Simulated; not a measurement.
# TiC: a test of stability by relaxation

The task, for TiC: break the symmetry and see whether a relaxation comes back.

Computed with an electronic-structure code (DFT PBE, scalar-relativistic, plane waves, PAW, unless a step's input says otherwise).

2 further runs of the same task are left out: 2 set aside as unsound or not needed.

### Step 1. The structure to begin with

Symmetry: Fm-3m, No. 225, cubic system. Conventional cell: a = 4.333 Å, b = 4.333 Å, c = 4.333 Å, α = 90.00°, β = 90.00°, γ = 90.00°. Around Ti (site symmetry m-3m) lie 6 C at 2.17 Å. C (site symmetry m-3m) has 6 Ti at 2.17 Å as nearest neighbours.

Coordinates:

```
CELL_PARAMETERS angstrom
0.00000 -2.16646 -2.16646
0.00000 2.16646 -2.16646
4.33292 0.00000 0.00000
ATOMIC_POSITIONS crystal
Ti 0.50000 0.50000 0.50000
Ti 0.00000 0.00000 0.00000
C 0.50000 0.50000 0.00000
C 0.00000 0.00000 0.50000
```

It is built from the cell relaxed beforehand with the same method (10.17 Å³/atom).

### Step 2. The undisturbed cell

The input, input.yaml:

```yaml
crystal:
  lattice:
    - [0.0, -2.1664615241, -2.1664615241]
    - [0.0, 2.1664615241, -2.1664615241]
    - [4.3329230482, 0.0, 0.0]
  atoms:
    - { symbol: Ti, position: [0.5, 0.5, 0.5] }
    - { symbol: Ti, position: [0.0, 0.0, 0.0] }
    - { symbol: C, position: [0.5, 0.5, 0.0] }
    - { symbol: C, position: [0.0, 0.0, 0.5] }
basis:
  ecutwfc: 420
kpoints:
  mp_grid: { grid: [12, 12, 8] }
hamiltonian:
  xc: pbe
scf:
  occupations: { method: gaussian, width: 0.15 }
output:
  forces: true
  stress: true
  eigenvalues: true
  write_density: true
  write_potential: true
  elf: true
  volumetric_format: npy
```

The run is started by

```console
$ dft run input.yaml --threads 1 --pin off --max-ram 2560MiB --backend cpu --events-out ev --progress --plain --runs-dir out
```

The log of the run:

```text
Warning: RAYON_NUM_THREADS=1 ignored (pool sized by the plan → 1); use --threads N
Engine: dft, x86_64-unknown-linux-gnu
Pseudopotentials: kind: paw
Pseudopotential: Ti, paw, valence charge 12, recommended cutoff 420 eV (normal), Ti.paw
Pseudopotential: C, paw, valence charge 4, recommended cutoff 420 eV (normal), C.paw
Functional definition: PBE
  parameter kappa = 0.804
  parameter beta = 0.06672455060314922
  exchange = pbe_x(kappa = kappa, mu = beta*pi^2/3)
  correlation = pbe_c(beta = beta)
Crystal: 4 atoms, lattice volume = 40.674 Å³
Basis set: ecut = 420 eV, 799 PW (Γ), exchange–correlation on 48×48×60 points (8 copies of the dense FFT grid, shifted against one another)
Bands: 20, of which v1, the nominal top of the filled ones, is band 16 counted from 1 (15 counted from 0)
Symmetry: 32 space group operations
Space group: Fm-3m (ITA 225), of the structure as read, at distance tolerance 3.4e-5 Å
k-points: 140 of 1152
Non-local potential: Ti, projectors of the file, l = 0: 3, l = 1: 2, l = 2: 3, l = 3: 1
Non-local potential: C, projectors of the file, l = 0: 2, l = 1: 2, l = 2: 1
PAW form: soft (Blöchl's): semilocal exchange-correlation on the pseudo side does not see the compensation charge
PAW one-centre angular grid: Ti, 590 points (default); XC on 64 Gauss nodes
PAW one-centre angular grid: C, 110 points (default); XC on 64 Gauss nodes
Initial density: superposition of atomic densities (neutral atoms: chi_scale 0, normalization atom), corrected by the library's trained network
Initial wavefunctions: pseudopotential atomic-orbital guess
Functional: x = pbe(κ = 0.804, μ = 0.2195149727645171), c = pbe(β = 0.06672455060314922)
SCF iter   1: F=—  HF=-5504.548765 eV  |F-HF|=—  |Δ(HF+E_count)|=         —  Δρ=3.71e-3  dr2=3.87e-3  ethr=1.77e-3  ⟨swp⟩=4.6  Hψ=10698  notcnv=0
preconditioner: auto → Kerker (q_TF=auto, 2.621 Å⁻¹)  [metal: Δε(μ)=0.078 eV  Ē_g=6.748 eV  σ=0.150 eV  W_gap=0.28  n_scr=14 (ndim 8)  ℏωp=23.3 eV  f_vac=0.000  D(μ)=0.52/eV (n_scr^D=2)]
SCF iter   2: F=—  HF=-5504.548020 eV  |F-HF|=—  |Δ(HF+E_count)|=   7.45e-4  Δρ=1.80e-3  dr2=6.52e-4  ethr=1.21e-5  ⟨swp⟩=1.6  Hψ=4226  notcnv=0
SCF iter   3: F=—  HF=-5504.548031 eV  |F-HF|=—  |Δ(HF+E_count)|=   1.06e-5  Δρ=5.26e-4  dr2=6.94e-5  ethr=2.04e-6  ⟨swp⟩=2.0  Hψ=3302  notcnv=0
SCF iter   4: F=—  HF=-5504.548009 eV  |F-HF|=—  |Δ(HF+E_count)|=   2.20e-5  Δρ=8.83e-5  dr2=2.05e-6  ethr=2.17e-7  ⟨swp⟩=2.5  Hψ=3871  notcnv=0
iter 5 did not close the SCF: its close was put off for the readings that it lacked (scf_convergence_deferred on its scf_iter line)
SCF iter   5: F=-5504.548009 eV  HF=-5504.548009 eV  |F-HF|=1.90e-8  |Δ(HF+E_count)|=   5.91e-7  Δρ=1.31e-5  dr2=3.71e-8  ethr=6.40e-9  ⟨swp⟩=2.4  Hψ=3750  notcnv=0
SCF iter   6: F=-5504.548009 eV  HF=-5504.548009 eV  |F-HF|=6.58e-10  |Δ(HF+E_count)|=   2.68e-8  Δρ=1.96e-6  dr2=5.80e-10  ethr=1.16e-10  ⟨swp⟩=4.7  Hψ=14307  notcnv=0
SCF 1 converged in 6 iterations: F = -5504.548009 eV  dr2 = 5.80e-10
SCF converged after 6 iterations
Free energy (F): -5504.548009 eV
Harris-Foulkes:  -5504.548009 eV  (|F-HF|=6.58e-10)
Internal energy: -5504.542253 eV  (E = F + TS)
E sigma→0 (E₀):  -5504.545131 eV
Entropy (-TS):   -0.005756 eV (-1.439 meV/atom)
Fermi energy:    14.697442 eV
--- Per-component energies (eV) ---
  E_band       = -222.410611
  E_kinetic    = 724.544296
  E_local      = -1552.027655  (includes V_loc(G=0)·N_el)
  E_nonlocal   = 63.910214
  E_hartree    = 629.872313
  E_xc         = -294.807689
  E_vxc        = -368.158207  (∫ρ·V_xc dr)
  E_paw        = -2290.461417  (= ΣΔE_a)
  E_vpaw       = -350.424454  (= ΣTr[D̂ρ^β])
  E_aug_tail   = 0.000303  (compensation charges beyond the density's cutoff)
  E_ewald      = -2785.572619
  E_smearing   = -0.005756  (= −TS)
  E_closure    = -0.000000  (closes the sum)
  Σ components = -5504.548009   (vs F -5504.548009, Δ=0.00e0)
--- Forces (eV/Å), atoms counted from 1 ---
  atom   1  Ti    -0.00000000     0.00000000     0.00000000
  atom   2  Ti     0.00000000     0.00000000     0.00000000
  atom   3  C      0.00000000     0.00000000     0.00000000
  atom   4  C      0.00000000    -0.00000000     0.00000000
  max |Σ_I F_I| component: 3.79e-30 eV/Å
--- Stress (GPa, compression-positive) ---
       -0.049041       0.000000       0.000000
        0.000000       0.027812       0.000000
        0.000000      -0.000000       0.027812
  P = ⅓ Tr σ = 0.0022 GPa (0.022 kbar)
--- Band table (eV; the first three rows and the last of 140) ---
  k-point 0: bands = ["-41.8740", "-41.7768", "-18.3435", "-18.0772", "-18.0772", "-17.9089", "-17.9089", "-17.9081", "2.2803", "4.5618", "11.2465", "13.0638", "14.6377", "14.6377", "15.3738", "15.3746", "15.3746", "16.3491", "16.3491", "16.3501"]
  k-point 1: bands = ["-41.8704", "-41.7806", "-18.3285", "-18.0708", "-18.0708", "-17.9263", "-17.9153", "-17.9153", "2.3976", "4.5479", "11.1017", "13.1349", "14.5709", "14.5709", "14.8290", "15.0803", "15.0803", "15.2619", "16.4329", "16.7424"]
  k-point 2: bands = ["-41.8599", "-41.7911", "-18.2850", "-18.0526", "-18.0526", "-17.9774", "-17.9336", "-17.9336", "2.7304", "4.4603", "10.8477", "13.3426", "13.3750", "14.4235", "14.4235", "14.6733", "14.6733", "14.9578", "16.5338", "17.2364"]
  k-point 139: bands = ["-41.7768", "-41.7768", "-18.2115", "-18.2115", "-18.2115", "-18.2115", "-18.0837", "-18.0837", "5.1573", "5.1573", "11.5359", "11.5359", "11.5359", "11.5359", "11.9734", "11.9734", "17.4695", "17.4695", "17.4695", "17.4695"]
```

Wall time 5 s (1 thread of Intel Xeon Platinum 8488C (Sapphire Rapids), shared host); peak memory 0.44 GiB.

The maps below are laid out on this run's own conventional cell (a, b, c = 4.333, 4.333, 4.333 Å).

Density in a lattice plane of the grid's cell (edges 4.33 and 4.33 Å, at 0.000 of the third edge), which holds Ti and C.

Ten even steps from '0' (0.21 e/Å³) to '9' (10.12 e/Å³):
```
986310000011111000001368
653100000011111000000135
221000000000000000000012
000000000000000000000000
000000000000000000000000
000000000000000000000000
000000000012221000000000
111000000135653100000011
111000001368986310000011
111100001479997410000111
111000001368986310000011
111000000135653100000011
000000000012221000000000
000000000000000000000000
000000000000000000000000
000000000000000000000000
221000000000000000000012
653100000011111000000135
986310000011111000001368
997410000111111100001479
```
Columns run along the first of these edges and rows up along the second, over one cell in 24 and 20 even steps from the bottom left corner. Atoms in the plane (fractional): Ti at (0.50, 0.50), Ti at (0.00, 0.00), C at (0.00, 0.50), C at (0.50, 0.00).

ELF in the same plane.

Values, 12 rows by 12 columns:
```
0.44 0.61 0.36 0.31 0.76 0.69 0.45 0.69 0.76 0.31 0.36 0.61
0.52 0.36 0.12 0.26 0.64 0.76 0.76 0.76 0.64 0.26 0.12 0.36
0.33 0.31 0.26 0.23 0.26 0.31 0.33 0.31 0.26 0.23 0.26 0.31
0.76 0.76 0.64 0.26 0.12 0.36 0.52 0.36 0.12 0.26 0.64 0.76
0.45 0.69 0.76 0.31 0.36 0.61 0.44 0.61 0.36 0.31 0.76 0.69
0.01 0.45 0.76 0.33 0.53 0.44 0.00 0.44 0.53 0.33 0.76 0.45
0.45 0.69 0.76 0.31 0.36 0.61 0.44 0.61 0.36 0.31 0.76 0.69
0.76 0.76 0.64 0.26 0.12 0.36 0.52 0.36 0.12 0.26 0.64 0.76
0.33 0.31 0.26 0.23 0.26 0.31 0.33 0.31 0.26 0.23 0.26 0.31
0.52 0.36 0.12 0.26 0.64 0.76 0.76 0.76 0.64 0.26 0.12 0.36
0.44 0.61 0.36 0.31 0.76 0.69 0.45 0.69 0.76 0.31 0.36 0.61
0.00 0.44 0.53 0.33 0.76 0.45 0.01 0.45 0.76 0.33 0.53 0.44
```
Columns run along the first of these edges and rows up along the second, over one cell in 12 and 12 even steps from the bottom left corner. Atoms in the plane (fractional): Ti at (0.50, 0.50), Ti at (0.00, 0.00), C at (0.00, 0.50), C at (0.50, 0.00).

Both are smooth fields of the valence electrons: close to the nuclei they are not physical.

Maxima of ELF outside the ion cores: 0.80 in the shell around C, 0.7 Å from C.

The cell is repeated 2 times, 4 atoms in all. The reference gives a free energy of -5504.5480 eV, pressure 0.00 GPa, largest force 0.000 eV/Å and gap on the mesh none (metal).

### Step 3. Changed: xc_grid 4, hubbard.sites [{species: Ti, l: d, u_eff: 4.0}], hubbard.double_counting fll

input.yaml: that of step 2 with these lines changed.

```diff
@@ -12,2 +12,3 @@
   ecutwfc: 420
+  xc_grid: 4
 kpoints:
@@ -16,2 +17,3 @@
   xc: pbe
+  hubbard: { sites: [{ species: Ti, l: d, u_eff: 4.0 }], double_counting: fll }
 scf:
@@ -20,7 +22,3 @@
   forces: true
+  eigenvalues: true
   stress: true
-  eigenvalues: true
-  write_density: true
-  write_potential: true
-  elf: true
-  volumetric_format: npy
```

The run is started by

```console
$ dft run input.yaml --threads 1 --pin off --max-ram 2560MiB --backend cpu --events-out ev --progress --plain --runs-dir out
```

The log of the run, cut to the lines that bear on the results:

```text
Warning: RAYON_NUM_THREADS=1 ignored (pool sized by the plan → 1); use --threads N
Ti: projections on atomic orbitals take those of the free atom [Ne] 3s2 3p6 3d2 4s2, of charge +0.00 (hamiltonian.pseudopotentials.projection_atoms); the dataset's partial waves leave at most 4.1e-7 of an orbital's norm unspanned inside its sphere
[...]
--- Stress (GPa, compression-positive) ---
        6.658933       0.000000       0.000000
        0.000000       6.691914      -0.000000
        0.000000       0.000000       6.691914
  P = ⅓ Tr σ = 6.6809 GPa (66.809 kbar)
--- Band table (eV; the first three rows and the last of 140) ---
  k-point 0: bands = ["-42.3678", "-42.2714", "-18.7914", "-18.5373", "-18.5373", "-18.3751", "-18.3751", "-18.3724", "2.4715", "4.9724", "11.3868", "14.1064", "14.9008", "14.9008", "16.3366", "16.3373", "16.3373", "16.5400", "16.5402", "16.6923"]
[...]
Occupation matrices written to <dir>
```

Wall time 9.2 s (1 thread of Intel Xeon Platinum 8488C (Sapphire Rapids), shared host); peak memory 0.58 GiB.

| run | ending | energy change | pressure (GPa) | gap (eV) | force (eV/Å) | cycles | time |
| --- | --- | --- | --- | --- | --- | --- | --- |
| step 2 | converged | 0 | 0.0 | 0.00 | 0.00 | 6 | 5 s |
| variant | converged | +1.91 eV/atom (U changed: no physical gain or loss) | 6.7 | 0.00 | 0.00 | 8 | 9.2 s |

Changing the numerical grids and Hubbard U moves the energy by +1.91 eV/atom, and the pressure goes from 0.0 to 6.7 GPa. The U term adds an energy of its own, so the shift says nothing about which run is better.

### Step 4. The disturbance

A zone-boundary wave of random shape, sigma 0.1 Å. Displacements in the unstrained cell, with the mean shift removed:

```
atom  ux (Å)  uy (Å)  uz (Å)
 Ti1   0.215  -0.136   0.089
 Ti2  -0.215   0.136  -0.089
  C3   0.116   0.032   0.192
  C4  -0.116  -0.032  -0.192
```

### Step 5. Single point of the disturbed structure

input.yaml: that of step 2 with these lines changed.

```diff
@@ -6,6 +6,6 @@
   atoms:
-    - { symbol: Ti, position: [0.5, 0.5, 0.5] }
-    - { symbol: Ti, position: [0.0, 0.0, 0.0] }
-    - { symbol: C, position: [0.5, 0.5, 0.0] }
-    - { symbol: C, position: [0.0, 0.0, 0.5] }
+    - { symbol: Ti, position: [0.5108347304, 0.4480799947, 0.5495422396] }
+    - { symbol: Ti, position: [-0.0108347304, 0.0519200053, -0.0495422396] }
+    - { symbol: C, position: [0.4483621355, 0.4629643726, 0.0268281052] }
+    - { symbol: C, position: [0.0516378645, 0.0370356274, 0.4731718948] }
 basis:
```

The run is started by

```console
$ dft run input.yaml --threads 1 --pin off --max-ram 2560MiB --backend cpu --events-out ev --progress --plain --runs-dir out
```

The log of the run, cut to the lines that bear on the results:

```text
Warning: RAYON_NUM_THREADS=1 ignored (pool sized by the plan → 1); use --threads N
[...]
[... 4 set-up lines as earlier in the session ...]
[...]
Crystal: 4 atoms, lattice volume = 40.674 Å³
[...]
--- Stress (GPa, compression-positive) ---
        9.521041      -9.820512       3.315337
       -9.820509      11.512653       4.206899
        3.315326       4.206902      33.492625
  P = ⅓ Tr σ = 18.1754 GPa (181.754 kbar)
--- Band table (eV; the first three rows and the last of 580) ---
  k-point 0: bands = ["-41.8164", "-41.6159", "-18.3724", "-18.0893", "-18.0183", "-17.9037", "-17.7490", "-17.6901", "2.3314", "4.7256", "11.0245", "12.0696", "13.2196", "13.7261", "14.5541", "15.1901", "15.4837", "15.7743", "16.7817", "16.9679"]
[...]
```

It took 20 s on 1 thread of Intel Xeon Platinum 8488C (Sapphire Rapids), shared host; peak memory 0.67 GiB.

Density in a lattice plane of the grid's cell (edges 3.06 and 4.33 Å, at 0.037 of the third edge), which holds Ti and C.

Ten even steps from ' ' (0.11 e/Å³) to '@' (10.00 e/Å³):
```
@@@@**--                ..==##@@
@@%%++::                ..--**%%
**++--..                  ..==++
::::..                      ..::
                                
                                
                                
......                          
........                      ..
..........                  ....
..........                  ....
........                      ..
......                          
                                
                                
                                
                                
::::..                      ..::
**++--..                  ..==++
@@%%++::                ..--**%%
```
Columns run along the first of these edges and rows up along the second, over one cell in 16 and 20 even steps from the bottom left corner. Atoms in the plane (fractional): Ti at (0.99, 0.95), C at (0.05, 0.47).

ELF in the same plane.

Ten even steps from '0' (0.02) to '9' (0.82):
```
0267311332115750
2476301332114763
6774101332102576
6542112333101246
3322223332211123
4455553322233344
8888875322246778
8899986311257999
5469996311258998
1037997411258995
1037997411258995
5468997311258998
9999985211247999
9999763111135799
6665432111123456
2222111111111122
4310001221100123
7641001232101367
7774101332102677
1476311332114762
```
Columns run along the first of these edges and rows up along the second, over one cell in 16 and 20 even steps from the bottom left corner. Atoms in the plane (fractional): Ti at (0.99, 0.95), C at (0.05, 0.47).

Both are smooth fields of the valence electrons: close to the nuclei they are not physical.

Outside the cores ELF peaks at 0.83 on the C–Ti line, 0.8 Å from C; 0.80 beside C, off the lines to its neighbours, 0.7 Å from C.

### Step 6. Variant: hubbard.sites [{species: Ti, l: d, u_eff: 6.0}], hubbard.double_counting amf

input.yaml: that of step 5 with these lines changed.

```diff
@@ -16,2 +16,3 @@
   xc: pbe
+  hubbard: { sites: [{ species: Ti, l: d, u_eff: 6.0 }], double_counting: amf }
 scf:
@@ -20,7 +21,3 @@
   forces: true
+  eigenvalues: true
   stress: true
-  eigenvalues: true
-  write_density: true
-  write_potential: true
-  elf: true
-  volumetric_format: npy
```

The run is started by

```console
$ dft run input.yaml --threads 1 --pin off --max-ram 2560MiB --backend cpu --events-out ev --progress --plain --runs-dir out
```

The log of the run:

```text
Warning: RAYON_NUM_THREADS=1 ignored (pool sized by the plan → 1); use --threads N
Ti: projections on atomic orbitals take those of the free atom [Ne] 3s2 3p6 3d2 4s2, of charge +0.00 (hamiltonian.pseudopotentials.projection_atoms); the dataset's partial waves leave at most 4.1e-7 of an orbital's norm unspanned inside its sphere
C: projections on atomic orbitals take those of the free atom [He] 2s2 2p2, of charge +0.00 (hamiltonian.pseudopotentials.projection_atoms); the dataset's partial waves leave at most 3.7e-9 of an orbital's norm unspanned inside its sphere
[... 9 set-up lines as earlier in the session ...]
Crystal: 4 atoms, lattice volume = 40.674 Å³
Basis set: ecut = 420 eV, 799 PW (Γ), exchange–correlation on 48×48×60 points (8 copies of the dense FFT grid, shifted against one another)
Bands: 20, of which v1, the nominal top of the filled ones, is band 16 counted from 1 (15 counted from 0)
Symmetry: 2 space group operations
Space group: P-1 (ITA 2), of the structure as read, at distance tolerance 3.4e-5 Å
k-points: 580 of 1152
[... 5 set-up lines as earlier in the session ...]
Initial density: superposition of atomic densities (chi_scale 0.1, normalization cell, long waves of neutral atoms under a Hubbard term (reshape's long-wave potential 0.01 eV rms, cloud 2.36 Å wide))
[... 2 set-up lines as earlier in the session ...]
SCF iter   1: F=—  HF=-5504.220504 eV  |F-HF|=—  |Δ(HF+E_count)|=         —  Δρ=1.30e-1  dr2=8.79e0  ethr=3.10e-3  ⟨swp⟩=4.3  Hψ=44158  notcnv=0
preconditioner: auto → Kerker (q_TF=auto, 2.621 Å⁻¹)  [metal: Δε(μ)=0.010 eV  Ē_g=7.458 eV  σ=0.150 eV  W_gap=0.04  n_scr=14 (ndim 8)  ℏωp=23.3 eV  f_vac=0.000  D(μ)=0.47/eV (n_scr^D=0)]
SCF iter   2: F=—  HF=-5502.721068 eV  |F-HF|=—  |Δ(HF+E_count)|=    1.50e0  Δρ=4.48e-2  dr2=1.11e0  ethr=3.10e-3  ⟨swp⟩=2.8  Hψ=26641  notcnv=0  defer=1
SCF iter   3: F=—  HF=-5502.639494 eV  |F-HF|=—  |Δ(HF+E_count)|=   8.16e-2  Δρ=2.57e-2  dr2=3.90e-1  ethr=3.10e-3  ⟨swp⟩=2.6  Hψ=17423  notcnv=0  defer=1
SCF iter   4: F=—  HF=-5502.631131 eV  |F-HF|=—  |Δ(HF+E_count)|=   8.36e-3  Δρ=9.69e-3  dr2=5.49e-2  ethr=1.22e-3  ⟨swp⟩=2.2  Hψ=19113  notcnv=0  defer=1
SCF iter   5: F=—  HF=-5502.634988 eV  |F-HF|=—  |Δ(HF+E_count)|=   3.86e-3  Δρ=2.34e-3  dr2=2.43e-3  ethr=1.71e-4  ⟨swp⟩=2.1  Hψ=20079  notcnv=0  defer=1
SCF iter   6: F=—  HF=-5502.635162 eV  |F-HF|=—  |Δ(HF+E_count)|=   1.74e-4  Δρ=4.50e-4  dr2=8.47e-5  ethr=7.58e-6  ⟨swp⟩=2.0  Hψ=16790  notcnv=0  defer=1
SCF iter   7: F=—  HF=-5502.635183 eV  |F-HF|=—  |Δ(HF+E_count)|=   2.03e-5  Δρ=8.09e-5  dr2=1.92e-6  ethr=2.65e-7  ⟨swp⟩=2.0  Hψ=15383  notcnv=0  defer=1
SCF iter   8: F=—  HF=-5502.635184 eV  |F-HF|=—  |Δ(HF+E_count)|=   1.05e-6  Δρ=2.38e-5  dr2=1.90e-7  ethr=5.99e-9  ⟨swp⟩=2.0  Hψ=19293  notcnv=0  defer=1
SCF iter   9: F=-5502.635184 eV  HF=-5502.635184 eV  |F-HF|=1.00e-8  |Δ(HF+E_count)|=   2.30e-8  Δρ=6.60e-6  dr2=1.91e-8  ethr=3.13e-10  ⟨swp⟩=5.3  Hψ=48355  notcnv=0
SCF 1 converged in 9 iterations: F = -5502.635184 eV  dr2 = 1.91e-8
SCF converged after 9 iterations
Free energy (F): -5502.635184 eV
Harris-Foulkes:  -5502.635184 eV  (|F-HF|=1.00e-8)
Internal energy: -5502.628634 eV  (E = F + TS)
E sigma→0 (E₀):  -5502.631909 eV
Entropy (-TS):   -0.006549 eV (-1.637 meV/atom)
Fermi energy:    14.632961 eV
--- Per-component energies (eV) ---
  E_band       = -219.912348
  E_kinetic    = 731.513877
  E_local      = -1651.326885  (includes V_loc(G=0)·N_el)
  E_nonlocal   = 66.771945
  E_hartree    = 678.539855
  E_xc         = -295.614162
  E_vxc        = -369.203998  (∫ρ·V_xc dr)
  E_hubbard    = -0.625549  (on-site DFT+U / exact-exchange correction)
  E_vhub       = -1.251121  (the Hubbard potential's part of the band-sum identity)
  E_paw        = -2292.546064  (= ΣΔE_a)
  E_vpaw       = -353.494116  (= ΣTr[D̂ρ^β])
  E_aug_tail   = 0.000253  (compensation charges beyond the density's cutoff)
  E_ewald      = -2739.341905
  E_smearing   = -0.006549  (= −TS)
  E_closure    = -0.000000  (closes the sum)
  Σ components = -5502.635184   (vs F -5502.635184, Δ=0.00e0)
DFT+U double counting: amf (around mean field; hamiltonian.hubbard.double_counting)
--- Forces (eV/Å), atoms counted from 1 ---
  atom   1  Ti    -5.45617410     2.49507161    -2.78881159
  atom   2  Ti     5.45617410    -2.49507161     2.78881159
  atom   3  C     -1.45569281     0.08894856    -2.54129159
  atom   4  C      1.45569281    -0.08894856     2.54129159
  max |Σ_I F_I| component: 0.00e0 eV/Å
--- Stress (GPa, compression-positive) ---
       11.853206      -9.006662       5.091595
       -9.006659      14.035938       3.288168
        5.091583       3.288168      32.285127
  P = ⅓ Tr σ = 19.3914 GPa (193.914 kbar)
--- Band table (eV; the first three rows and the last of 580) ---
  k-point 0: bands = ["-41.7078", "-41.5082", "-18.3026", "-17.9760", "-17.9020", "-17.8115", "-17.6191", "-17.6056", "2.3491", "4.5018", "11.0212", "12.3889", "13.3389", "13.5129", "14.3388", "15.6489", "15.8873", "15.9637", "16.7069", "16.9874"]
  k-point 1: bands = ["-41.7056", "-41.5105", "-18.2922", "-17.9722", "-17.9021", "-17.8190", "-17.6236", "-17.6105", "2.4651", "4.5018", "10.8006", "12.3718", "13.3085", "13.4461", "14.2765", "15.0108", "15.8063", "16.0061", "16.9417", "17.1945"]
  k-point 2: bands = ["-41.7004", "-41.5160", "-18.2644", "-17.9623", "-17.9059", "-17.8371", "-17.6352", "-17.6216", "2.7891", "4.4615", "10.3274", "12.3238", "13.1627", "13.3507", "13.9989", "14.1676", "15.7259", "16.2132", "17.0152", "17.3056"]
  k-point 579: bands = ["-41.5647", "-41.5492", "-18.3236", "-18.2534", "-18.0201", "-17.9843", "-17.7441", "-17.7333", "4.9733", "5.1119", "10.7453", "11.0781", "11.5599", "11.9316", "12.5558", "12.8955", "15.9348", "16.1596", "18.1533", "18.5685"]
Occupation matrices written to <dir>
```

Run time: 47 s. Hardware: 1 thread of Intel Xeon Platinum 8488C (Sapphire Rapids), shared host; peak memory 1.1 GiB.

| run | ending | energy change | pressure (GPa) | gap (eV) | force (eV/Å) | cycles | time |
| --- | --- | --- | --- | --- | --- | --- | --- |
| step 5 | converged | 0 | 18.2 | 0.00 | 6.28 | 6 | 20 s |
| variant | converged | -93.8 meV/atom (U changed: no physical gain or loss) | 19.4 | 0.00 | 6.62 | 9 | 47 s |

Changing the Hubbard U moves the energy by -93.8 meV/atom, and the pressure goes from 18.2 to 19.4 GPa and the largest force goes from 6.28 to 6.62 eV/Å. The U term adds an energy of its own, so the shift says nothing about which run is better.

(Continued in part 2 of 4.)
